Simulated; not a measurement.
**GaBr (triplet): PBE, BLYP, r2SCAN, B97M-V, PBE0, B3LYP over vertical spin and charge gaps, def2-QZVPP**

Aim: run GaBr (triplet) with these functionals over vertical spin and charge gaps, and hold them against the top wave-function level at the same points.

Method: def2-QZVPP, all electrons in the functionals; program: unnamed code, Gaussian basis.

Plan: PBE, BLYP, r2SCAN, B97M-V, PBE0, B3LYP, at charge 0, triplet; charge 0, singlet; charge 0, quintet; charge 1, doublet; charge 1, quartet.

10 further runs of the same task are left out: 10 set aside as unsound or not needed.

## (1) What is computed

The geometry is a PBE0/def2-TZVP stationary point (not a proven minimum). No spin-orbit coupling is included. The filled d shell of Ga, Br may be among the frozen orbitals whatever the setting's name suggests; the logs give the count.

2 atoms, charge 0, spin multiplicity 3.

Atoms are counted from 1 here; the program's logs count them from 0.

Bond lengths: Ga1–Br2 2.316 Å.

No dispersion term is added; B97M-V holds VV10 nonlocal correlation. B3LYP takes the VWN-RPA correlation.

The geometry shown and the zero of energy belong to the point charge 0, triplet. The yardstick, RCCSD(T), and other wave-function levels (R restricted, U unrestricted, valence and pair active spaces) come from earlier runs.

## (2) PBE, charge 0, triplet

in.yaml reads:

```yaml
crystal:
  periodic: [false, false, false]
  atoms:
    - {symbol: Ga, position_ang: [0.000000, 0.000000, 0.000000]}
    - {symbol: Br, position_ang: [0.000000, 0.000000, 2.315800]}
basis:
  gaussian: {orbitals: "def2-QZVPP.json"}
magnetization: {spin_polarized: true, initial_magnetization: 2}
hamiltonian: {xc: {name: PBE}}
output: {orbitals: {seedname: orbitals}}
```

Launch:

```sh
$ dft run in.yaml --threads 1 --pin off --events-out ev --progress --plain --max-ram 2393MiB
```

Output, cut to the lines that bear on the results:

```text
Functional definition: PBE
  name "PBE"
  cite "Perdew, Burke & Ernzerhof, Phys. Rev. Lett. 77, 3865 (1996) doi:10.1103/PhysRevLett.77.3865"
  parent pbe
[...]
982 factors; their error is unknown
[...]
mean field -122407.09241608 eV, -4498.3776757838 hartree, gradient 2.0e-5 eV, S^2 2.002690; 4 other end points of the search recorded, 0 dependent functions left out
reference -122407.09245180 eV, -4498.3776770965 hartree; 34, 32 occupied and 144, 146 virtual orbitals, 982 factors
Total energy: -122407.09245180 eV, -4498.3776770965 hartree
```

Wall time 25 s (1 thread of Arm Neoverse V2, shared host); peak memory 0.41 GiB.

From the report: ⟨S²⟩ of the determinant 2.003 (pure triplet: 2.00).

## (3) PBE, charge 0, singlet

in.yaml, as its differences from that of step 2:

```diff
@@ -7,3 +7,2 @@
   gaussian: {orbitals: "def2-QZVPP.json"}
-magnetization: {spin_polarized: true, initial_magnetization: 2}
 hamiltonian: {xc: {name: PBE}}
```

Same command.

Output, cut to the lines that bear on the results:

```text
Functional definition: PBE
  name "PBE"
  cite "Perdew, Burke & Ernzerhof, Phys. Rev. Lett. 77, 3865 (1996) doi:10.1103/PhysRevLett.77.3865"
  parent pbe
[...]
982 factors; their error is unknown
[...]
mean field -122410.45227989 eV, -4498.5011485013 hartree, gradient 5.7e-5 eV, S^2 0.000000; 0 other end points of the search recorded, 0 dependent functions left out
reference -122410.45231072 eV, -4498.5011496342 hartree; 33, 33 occupied and 145, 145 virtual orbitals, 982 factors
Total energy: -122410.45231072 eV, -4498.5011496342 hartree
```

Run time: 3 s. Hardware: 1 thread of Arm Neoverse V2, shared host.

From charge 0, triplet: -324.2 kJ/mol.

## (4) PBE, charge 0, quintet

in.yaml, as its differences from that of step 3:

```diff
@@ -7,2 +7,3 @@
   gaussian: {orbitals: "def2-QZVPP.json"}
+magnetization: {spin_polarized: true, initial_magnetization: 4}
 hamiltonian: {xc: {name: PBE}}
```

Launched as before.

Output, cut to the lines that bear on the results:

```text
Functional definition: PBE
  name "PBE"
  cite "Perdew, Burke & Ernzerhof, Phys. Rev. Lett. 77, 3865 (1996) doi:10.1103/PhysRevLett.77.3865"
  parent pbe
[...]
982 factors; their error is unknown
[...]
mean field -122401.83920693 eV, -4498.1846239082 hartree, gradient 3.2e-5 eV, S^2 6.003801; 1 other end points of the search recorded, 0 dependent functions left out
reference -122401.83924251 eV, -4498.1846252156 hartree; 35, 31 occupied and 143, 147 virtual orbitals, 982 factors
Total energy: -122401.83924251 eV, -4498.1846252156 hartree
```

It took 9.5 s on 1 thread of Arm Neoverse V2, shared host; peak memory 0.4 GiB.

From the report: ⟨S²⟩ of the determinant 6.004 (pure quintet: 6.00).

From charge 0, triplet: +506.9 kJ/mol.

## (5) PBE, charge 1, doublet

in.yaml, as its differences from that of step 4:

```diff
@@ -7,3 +7,4 @@
   gaussian: {orbitals: "def2-QZVPP.json"}
-magnetization: {spin_polarized: true, initial_magnetization: 4}
+total_charge: 1
+magnetization: {spin_polarized: true, initial_magnetization: 1}
 hamiltonian: {xc: {name: PBE}}
```

Same command.

Output, cut to the lines that bear on the results:

```text
Functional definition: PBE
  name "PBE"
  cite "Perdew, Burke & Ernzerhof, Phys. Rev. Lett. 77, 3865 (1996) doi:10.1103/PhysRevLett.77.3865"
  parent pbe
[...]
982 factors; their error is unknown
[...]
mean field -122400.99699908 eV, -4498.1536733407 hartree, gradient 7.0e-6 eV, S^2 0.753193; 4 other end points of the search recorded, 0 dependent functions left out
reference -122400.99703529 eV, -4498.1536746714 hartree; 33, 32 occupied and 145, 146 virtual orbitals, 982 factors
Total energy: -122400.99703529 eV, -4498.1536746714 hartree
```

It took 15 s on 1 thread of Arm Neoverse V2, shared host; peak memory 0.36 GiB.

From the report: ⟨S²⟩ of the determinant 0.753 (pure doublet: 0.75).

From charge 0, triplet: +588.1 kJ/mol.

## (6) PBE, charge 1, quartet

in.yaml, as its differences from that of step 5:

```diff
@@ -8,3 +8,3 @@
 total_charge: 1
-magnetization: {spin_polarized: true, initial_magnetization: 1}
+magnetization: {spin_polarized: true, initial_magnetization: 3}
 hamiltonian: {xc: {name: PBE}}
```

Launched as before.

Output, cut to the lines that bear on the results:

```text
Functional definition: PBE
  name "PBE"
  cite "Perdew, Burke & Ernzerhof, Phys. Rev. Lett. 77, 3865 (1996) doi:10.1103/PhysRevLett.77.3865"
  parent pbe
[...]
982 factors; their error is unknown
[...]
mean field -122395.99648034 eV, -4497.9699076665 hartree, gradient 1.4e-5 eV, S^2 3.753901; 7 other end points of the search recorded, 0 dependent functions left out
reference -122395.99652387 eV, -4497.9699092660 hartree; 34, 31 occupied and 144, 147 virtual orbitals, 982 factors
Total energy: -122395.99652387 eV, -4497.9699092660 hartree
```

Wall time 21 s (1 thread of Arm Neoverse V2, shared host); peak memory 0.4 GiB.

From the report: ⟨S²⟩ of the determinant 3.754 (pure quartet: 3.75).

From charge 0, triplet: +1070.6 kJ/mol.

## (7) BLYP, charge 0, triplet

in.yaml reads:

```yaml
crystal:
  periodic: [false, false, false]
  atoms:
    - {symbol: Ga, position_ang: [0.000000, 0.000000, 0.000000]}
    - {symbol: Br, position_ang: [0.000000, 0.000000, 2.315800]}
basis:
  gaussian: {orbitals: "def2-QZVPP.json"}
magnetization: {spin_polarized: true, initial_magnetization: 2}
hamiltonian: {xc: {name: BLYP}}
```

Same command.

Output, cut to the lines that bear on the results:

```text
Functional definition: BLYP
  name "BLYP"
  cite "Becke, Phys. Rev. A 38, 3098 (1988) doi:10.1103/PhysRevA.38.3098"
  cite "Lee, Yang & Parr, Phys. Rev. B 37, 785 (1988) doi:10.1103/PhysRevB.37.785"
[...]
982 factors; their error is unknown
[...]
mean field -122428.26057788 eV, -4499.1555913814 hartree, gradient 1.7e-5 eV, S^2 2.001941; 6 other end points of the search recorded, 0 dependent functions left out
reference -122428.26082390 eV, -4499.1556004225 hartree; 34, 32 occupied and 144, 146 virtual orbitals, 982 factors
Total energy: -122428.26082390 eV, -4499.1556004225 hartree
```

Run time: 27 s. Hardware: 1 thread of Arm Neoverse V2, shared host; peak memory 0.41 GiB.

From the report: ⟨S²⟩ of the determinant 2.002 (pure triplet: 2.00).

## (8) BLYP, charge 0, singlet

in.yaml, as its differences from that of step 7:

```diff
@@ -7,3 +7,2 @@
   gaussian: {orbitals: "def2-QZVPP.json"}
-magnetization: {spin_polarized: true, initial_magnetization: 2}
 hamiltonian: {xc: {name: BLYP}}
```

Same command.

Output, cut to the lines that bear on the results:

```text
Functional definition: BLYP
  name "BLYP"
  cite "Becke, Phys. Rev. A 38, 3098 (1988) doi:10.1103/PhysRevA.38.3098"
  cite "Lee, Yang & Parr, Phys. Rev. B 37, 785 (1988) doi:10.1103/PhysRevB.37.785"
[...]
982 factors; their error is unknown
[...]
mean field -122431.79833975 eV, -4499.2856017323 hartree, gradient 2.8e-5 eV, S^2 0.000000; 0 other end points of the search recorded, 0 dependent functions left out
reference -122431.79858527 eV, -4499.2856107550 hartree; 33, 33 occupied and 145, 145 virtual orbitals, 982 factors
Total energy: -122431.79858527 eV, -4499.2856107550 hartree
```

It took 3.3 s on 1 thread of Arm Neoverse V2, shared host.

From charge 0, triplet: -341.3 kJ/mol.

## (9) BLYP, charge 0, quintet

in.yaml, as its differences from that of step 8:

```diff
@@ -7,2 +7,3 @@
   gaussian: {orbitals: "def2-QZVPP.json"}
+magnetization: {spin_polarized: true, initial_magnetization: 4}
 hamiltonian: {xc: {name: BLYP}}
```

Launched as before.

Output, cut to the lines that bear on the results:

```text
Functional definition: BLYP
  name "BLYP"
  cite "Becke, Phys. Rev. A 38, 3098 (1988) doi:10.1103/PhysRevA.38.3098"
  cite "Lee, Yang & Parr, Phys. Rev. B 37, 785 (1988) doi:10.1103/PhysRevB.37.785"
[...]
982 factors; their error is unknown
[...]
mean field -122422.79068305 eV, -4498.9545764541 hartree, gradient 5.3e-5 eV, S^2 6.002685; 1 other end points of the search recorded, 0 dependent functions left out
reference -122422.79092513 eV, -4498.9545853504 hartree; 35, 31 occupied and 143, 147 virtual orbitals, 982 factors
Total energy: -122422.79092513 eV, -4498.9545853504 hartree
```

It took 11 s on 1 thread of Arm Neoverse V2, shared host; peak memory 0.4 GiB.

From the report: ⟨S²⟩ of the determinant 6.003 (pure quintet: 6.00).

From charge 0, triplet: +527.8 kJ/mol.

## (10) BLYP, charge 1, doublet

in.yaml, as its differences from that of step 9:

```diff
@@ -7,3 +7,4 @@
   gaussian: {orbitals: "def2-QZVPP.json"}
-magnetization: {spin_polarized: true, initial_magnetization: 4}
+total_charge: 1
+magnetization: {spin_polarized: true, initial_magnetization: 1}
 hamiltonian: {xc: {name: BLYP}}
```

Same command.

Output, cut to the lines that bear on the results:

```text
Functional definition: BLYP
  name "BLYP"
  cite "Becke, Phys. Rev. A 38, 3098 (1988) doi:10.1103/PhysRevA.38.3098"
  cite "Lee, Yang & Parr, Phys. Rev. B 37, 785 (1988) doi:10.1103/PhysRevB.37.785"
[...]
982 factors; their error is unknown
[...]
mean field -122422.39088473 eV, -4498.9398841368 hartree, gradient 1.4e-5 eV, S^2 0.752350; 4 other end points of the search recorded, 0 dependent functions left out
reference -122422.39114525 eV, -4498.9398937110 hartree; 33, 32 occupied and 145, 146 virtual orbitals, 982 factors
Total energy: -122422.39114525 eV, -4498.9398937110 hartree
```

It took 18 s on 1 thread of Arm Neoverse V2, shared host; peak memory 0.37 GiB.

From the report: ⟨S²⟩ of the determinant 0.752 (pure doublet: 0.75).

From charge 0, triplet: +566.3 kJ/mol.

## (11) BLYP, charge 1, quartet

in.yaml, as its differences from that of step 10:

```diff
@@ -8,3 +8,3 @@
 total_charge: 1
-magnetization: {spin_polarized: true, initial_magnetization: 1}
+magnetization: {spin_polarized: true, initial_magnetization: 3}
 hamiltonian: {xc: {name: BLYP}}
```

The command is unchanged.

Output, cut to the lines that bear on the results:

```text
Functional definition: BLYP
  name "BLYP"
  cite "Becke, Phys. Rev. A 38, 3098 (1988) doi:10.1103/PhysRevA.38.3098"
  cite "Lee, Yang & Parr, Phys. Rev. B 37, 785 (1988) doi:10.1103/PhysRevB.37.785"
[...]
982 factors; their error is unknown
[...]
mean field -122417.22975432 eV, -4498.7502160927 hartree, gradient 1.4e-5 eV, S^2 3.752825; 10 other end points of the search recorded, 0 dependent functions left out
reference -122417.23002328 eV, -4498.7502259767 hartree; 34, 31 occupied and 144, 147 virtual orbitals, 982 factors
Total energy: -122417.23002328 eV, -4498.7502259767 hartree
```

Run time: 30 s. Hardware: 1 thread of Arm Neoverse V2, shared host; peak memory 0.4 GiB.

From the report: ⟨S²⟩ of the determinant 3.753 (pure quartet: 3.75).

From charge 0, triplet: +1064.3 kJ/mol.

## (12) r2SCAN, charge 0, triplet

in.yaml reads:

```yaml
crystal:
  periodic: [false, false, false]
  atoms:
    - {symbol: Ga, position_ang: [0.000000, 0.000000, 0.000000]}
    - {symbol: Br, position_ang: [0.000000, 0.000000, 2.315800]}
basis:
  gaussian: {orbitals: "def2-QZVPP.json"}
magnetization: {spin_polarized: true, initial_magnetization: 2}
hamiltonian: {xc: {name: r2SCAN}}
```

Same command.

Output, cut to the lines that bear on the results:

```text
Functional definition: r2SCAN
  name "r2SCAN"
  cite "Furness, Kaplan, Ning, Perdew & Sun, J. Phys. Chem. Lett. 11, 8208 (2020) doi:10.1021/acs.jpclett.0c02405"
  cite "Furness, Kaplan, Ning, Perdew & Sun, J. Phys. Chem. Lett. 11, 9248 (2020) doi:10.1021/acs.jpclett.0c03077"
  parent r2scan
[...]
982 factors; their error is unknown
[...]
mean field -122424.70622329 eV, -4499.0249712597 hartree, gradient 5.7e-5 eV, S^2 2.005188; 7 other end points of the search recorded, 0 dependent functions left out
reference -122424.70624083 eV, -4499.0249719042 hartree; 34, 32 occupied and 144, 146 virtual orbitals, 982 factors
Total energy: -122424.70624083 eV, -4499.0249719042 hartree
```

It took 62 s on 1 thread of Arm Neoverse V2, shared host; peak memory 0.44 GiB.

From the report: ⟨S²⟩ of the determinant 2.005 (pure triplet: 2.00).

## (13) r2SCAN, charge 0, singlet

in.yaml, as its differences from that of step 12:

```diff
@@ -7,3 +7,2 @@
   gaussian: {orbitals: "def2-QZVPP.json"}
-magnetization: {spin_polarized: true, initial_magnetization: 2}
 hamiltonian: {xc: {name: r2SCAN}}
```

Launched as before.

Output, cut to the lines that bear on the results:

```text
Functional definition: r2SCAN
  name "r2SCAN"
  cite "Furness, Kaplan, Ning, Perdew & Sun, J. Phys. Chem. Lett. 11, 8208 (2020) doi:10.1021/acs.jpclett.0c02405"
  cite "Furness, Kaplan, Ning, Perdew & Sun, J. Phys. Chem. Lett. 11, 9248 (2020) doi:10.1021/acs.jpclett.0c03077"
  parent r2scan
[...]
982 factors; their error is unknown
[...]
mean field -122427.89699681 eV, -4499.1422300236 hartree, gradient 2.8e-5 eV, S^2 0.000000; 0 other end points of the search recorded, 0 dependent functions left out
reference -122427.89700640 eV, -4499.1422303761 hartree; 33, 33 occupied and 145, 145 virtual orbitals, 982 factors
Total energy: -122427.89700640 eV, -4499.1422303761 hartree
```

It took 7 s on 1 thread of Arm Neoverse V2, shared host.

From charge 0, triplet: -307.9 kJ/mol.

## (14) r2SCAN, charge 0, quintet

in.yaml, as its differences from that of step 13:

```diff
@@ -7,2 +7,3 @@
   gaussian: {orbitals: "def2-QZVPP.json"}
+magnetization: {spin_polarized: true, initial_magnetization: 4}
 hamiltonian: {xc: {name: r2SCAN}}
```

The command is unchanged.

Output, cut to the lines that bear on the results:

```text
Functional definition: r2SCAN
  name "r2SCAN"
  cite "Furness, Kaplan, Ning, Perdew & Sun, J. Phys. Chem. Lett. 11, 8208 (2020) doi:10.1021/acs.jpclett.0c02405"
  cite "Furness, Kaplan, Ning, Perdew & Sun, J. Phys. Chem. Lett. 11, 9248 (2020) doi:10.1021/acs.jpclett.0c03077"
  parent r2scan
[...]
982 factors; their error is unknown
[...]
mean field -122419.66327281 eV, -4498.8396462478 hartree, gradient 5.3e-5 eV, S^2 6.007641; 1 other end points of the search recorded, 0 dependent functions left out
reference -122419.66328993 eV, -4498.8396468769 hartree; 35, 31 occupied and 143, 147 virtual orbitals, 982 factors
Total energy: -122419.66328993 eV, -4498.8396468769 hartree
```

It took 23 s on 1 thread of Arm Neoverse V2, shared host; peak memory 0.38 GiB.

From the report: ⟨S²⟩ of the determinant 6.008 (pure quintet: 6.00).

From charge 0, triplet: +486.6 kJ/mol.

## (15) r2SCAN, charge 1, doublet

in.yaml, as its differences from that of step 14:

```diff
@@ -7,3 +7,4 @@
   gaussian: {orbitals: "def2-QZVPP.json"}
-magnetization: {spin_polarized: true, initial_magnetization: 4}
+total_charge: 1
+magnetization: {spin_polarized: true, initial_magnetization: 1}
 hamiltonian: {xc: {name: r2SCAN}}
```

Launched as before.

Output, cut to the lines that bear on the results:

```text
Functional definition: r2SCAN
  name "r2SCAN"
  cite "Furness, Kaplan, Ning, Perdew & Sun, J. Phys. Chem. Lett. 11, 8208 (2020) doi:10.1021/acs.jpclett.0c02405"
  cite "Furness, Kaplan, Ning, Perdew & Sun, J. Phys. Chem. Lett. 11, 9248 (2020) doi:10.1021/acs.jpclett.0c03077"
  parent r2scan
[...]
982 factors; their error is unknown
[...]
mean field -122418.39609326 eV, -4498.7930782581 hartree, gradient 1.9e-5 eV, S^2 0.758511; 4 other end points of the search recorded, 0 dependent functions left out
reference -122418.39610664 eV, -4498.7930787498 hartree; 33, 32 occupied and 145, 146 virtual orbitals, 982 factors
Total energy: -122418.39610664 eV, -4498.7930787498 hartree
```

Run time: 34 s. Hardware: 1 thread of Arm Neoverse V2, shared host; peak memory 0.41 GiB.

From the report: ⟨S²⟩ of the determinant 0.759 (pure doublet: 0.75).

From charge 0, triplet: +608.8 kJ/mol.

## (16) r2SCAN, charge 1, quartet

in.yaml, as its differences from that of step 15:

```diff
@@ -8,3 +8,3 @@
 total_charge: 1
-magnetization: {spin_polarized: true, initial_magnetization: 1}
+magnetization: {spin_polarized: true, initial_magnetization: 3}
 hamiltonian: {xc: {name: r2SCAN}}
```

Same command.

Output, cut to the lines that bear on the results:

```text
Functional definition: r2SCAN
  name "r2SCAN"
  cite "Furness, Kaplan, Ning, Perdew & Sun, J. Phys. Chem. Lett. 11, 8208 (2020) doi:10.1021/acs.jpclett.0c02405"
  cite "Furness, Kaplan, Ning, Perdew & Sun, J. Phys. Chem. Lett. 11, 9248 (2020) doi:10.1021/acs.jpclett.0c03077"
  parent r2scan
[...]
982 factors; their error is unknown
[...]
mean field -122413.63795913 eV, -4498.6182200542 hartree, gradient 6.7e-6 eV, S^2 3.757938; 7 other end points of the search recorded, 0 dependent functions left out
reference -122413.63797808 eV, -4498.6182207506 hartree; 34, 31 occupied and 144, 147 virtual orbitals, 982 factors
Total energy: -122413.63797808 eV, -4498.6182207506 hartree
```

Run time: 86 s. Hardware: 1 thread of Arm Neoverse V2, shared host; peak memory 0.43 GiB.

From the report: ⟨S²⟩ of the determinant 3.758 (pure quartet: 3.75).

From charge 0, triplet: +1067.9 kJ/mol.

## (17) B97M-V, charge 0, triplet

in.yaml reads:

```yaml
crystal:
  periodic: [false, false, false]
  atoms:
    - {symbol: Ga, position_ang: [0.000000, 0.000000, 0.000000]}
    - {symbol: Br, position_ang: [0.000000, 0.000000, 2.315800]}
basis:
  gaussian: {orbitals: "def2-QZVPP.json"}
magnetization: {spin_polarized: true, initial_magnetization: 2}
hamiltonian: {xc: {name: B97M-V}}
```

Launched as before.

Output, cut to the lines that bear on the results:

```text
Functional definition: B97M-V
  name "B97M-V"
  cite "Mardirossian & Head-Gordon, J. Chem. Phys. 142, 074111 (2015) doi:10.1063/1.4907719"
  cite "Becke, J. Chem. Phys. 107, 8554 (1997) doi:10.1063/1.475007"
  cite "Vydrov & Van Voorhis, J. Chem. Phys. 133, 244103 (2010) doi:10.1063/1.3521275"
  # Of w^i u^j: cxij and so on, Table III.
[...]
  gx(w, u) = cx00 + cx01*u + cx02*u^2 + (cx10 + cx11*u)*w
[...]
  gos(w, u) = cos00 + cos01*u + cos03*u^3 + cos10*w + cos32*w^3*u^2
[...]
      + integral(e_c_pw_mod_opposite_spin*gos(b97_w_opposite, b97_u_opposite)) + vv10(b, c)
982 factors; their error is unknown
[...]
mean field -122402.38397784 eV, -4498.2046438698 hartree, gradient 2.4e-5 eV, S^2 2.003146; 6 other end points of the search recorded, 0 dependent functions left out
reference -122402.38402980 eV, -4498.2046457793 hartree; 34, 32 occupied and 144, 146 virtual orbitals, 982 factors
Total energy: -122402.38402980 eV, -4498.2046457793 hartree
```

Run time: 91 s. Hardware: 1 thread of Arm Neoverse V2, shared host; peak memory 0.52 GiB.

From the report: ⟨S²⟩ of the determinant 2.003 (pure triplet: 2.00).

## (18) B97M-V, charge 0, singlet

in.yaml, as its differences from that of step 17:

```diff
@@ -7,3 +7,2 @@
   gaussian: {orbitals: "def2-QZVPP.json"}
-magnetization: {spin_polarized: true, initial_magnetization: 2}
 hamiltonian: {xc: {name: B97M-V}}
```

The command is unchanged.

Output, cut to the lines that bear on the results:

```text
Functional definition: B97M-V
  name "B97M-V"
  cite "Mardirossian & Head-Gordon, J. Chem. Phys. 142, 074111 (2015) doi:10.1063/1.4907719"
  cite "Becke, J. Chem. Phys. 107, 8554 (1997) doi:10.1063/1.475007"
  cite "Vydrov & Van Voorhis, J. Chem. Phys. 133, 244103 (2010) doi:10.1063/1.3521275"
  # Of w^i u^j: cxij and so on, Table III.
[...]
  gx(w, u) = cx00 + cx01*u + cx02*u^2 + (cx10 + cx11*u)*w
[...]
  gos(w, u) = cos00 + cos01*u + cos03*u^3 + cos10*w + cos32*w^3*u^2
[...]
      + integral(e_c_pw_mod_opposite_spin*gos(b97_w_opposite, b97_u_opposite)) + vv10(b, c)
982 factors; their error is unknown
[...]
mean field -122405.86539482 eV, -4498.3325835839 hartree, gradient 4.4e-6 eV, S^2 0.000000; 0 other end points of the search recorded, 0 dependent functions left out
reference -122405.86543942 eV, -4498.3325852230 hartree; 33, 33 occupied and 145, 145 virtual orbitals, 982 factors
Total energy: -122405.86543942 eV, -4498.3325852230 hartree
```

It took 12 s on 1 thread of Arm Neoverse V2, shared host; peak memory 0.25 GiB.

From charge 0, triplet: -335.9 kJ/mol.

## (19) B97M-V, charge 0, quintet

in.yaml, as its differences from that of step 18:

```diff
@@ -7,2 +7,3 @@
   gaussian: {orbitals: "def2-QZVPP.json"}
+magnetization: {spin_polarized: true, initial_magnetization: 4}
 hamiltonian: {xc: {name: B97M-V}}
```

The command is unchanged.

Output, cut to the lines that bear on the results:

```text
Functional definition: B97M-V
  name "B97M-V"
  cite "Mardirossian & Head-Gordon, J. Chem. Phys. 142, 074111 (2015) doi:10.1063/1.4907719"
  cite "Becke, J. Chem. Phys. 107, 8554 (1997) doi:10.1063/1.475007"
  cite "Vydrov & Van Voorhis, J. Chem. Phys. 133, 244103 (2010) doi:10.1063/1.3521275"
  # Of w^i u^j: cxij and so on, Table III.
[...]
  gx(w, u) = cx00 + cx01*u + cx02*u^2 + (cx10 + cx11*u)*w
[...]
  gos(w, u) = cos00 + cos01*u + cos03*u^3 + cos10*w + cos32*w^3*u^2
[...]
      + integral(e_c_pw_mod_opposite_spin*gos(b97_w_opposite, b97_u_opposite)) + vv10(b, c)
982 factors; their error is unknown
[...]
mean field -122397.03486429 eV, -4498.0080675728 hartree, gradient 8.1e-5 eV, S^2 6.005365; 1 other end points of the search recorded, 0 dependent functions left out
reference -122397.03491568 eV, -4498.0080694611 hartree; 35, 31 occupied and 143, 147 virtual orbitals, 982 factors
Total energy: -122397.03491568 eV, -4498.0080694611 hartree
```

Run time: 32 s. Hardware: 1 thread of Arm Neoverse V2, shared host; peak memory 0.5 GiB.

From the report: ⟨S²⟩ of the determinant 6.005 (pure quintet: 6.00).

From charge 0, triplet: +516.1 kJ/mol.

[end of part 1 of 2]
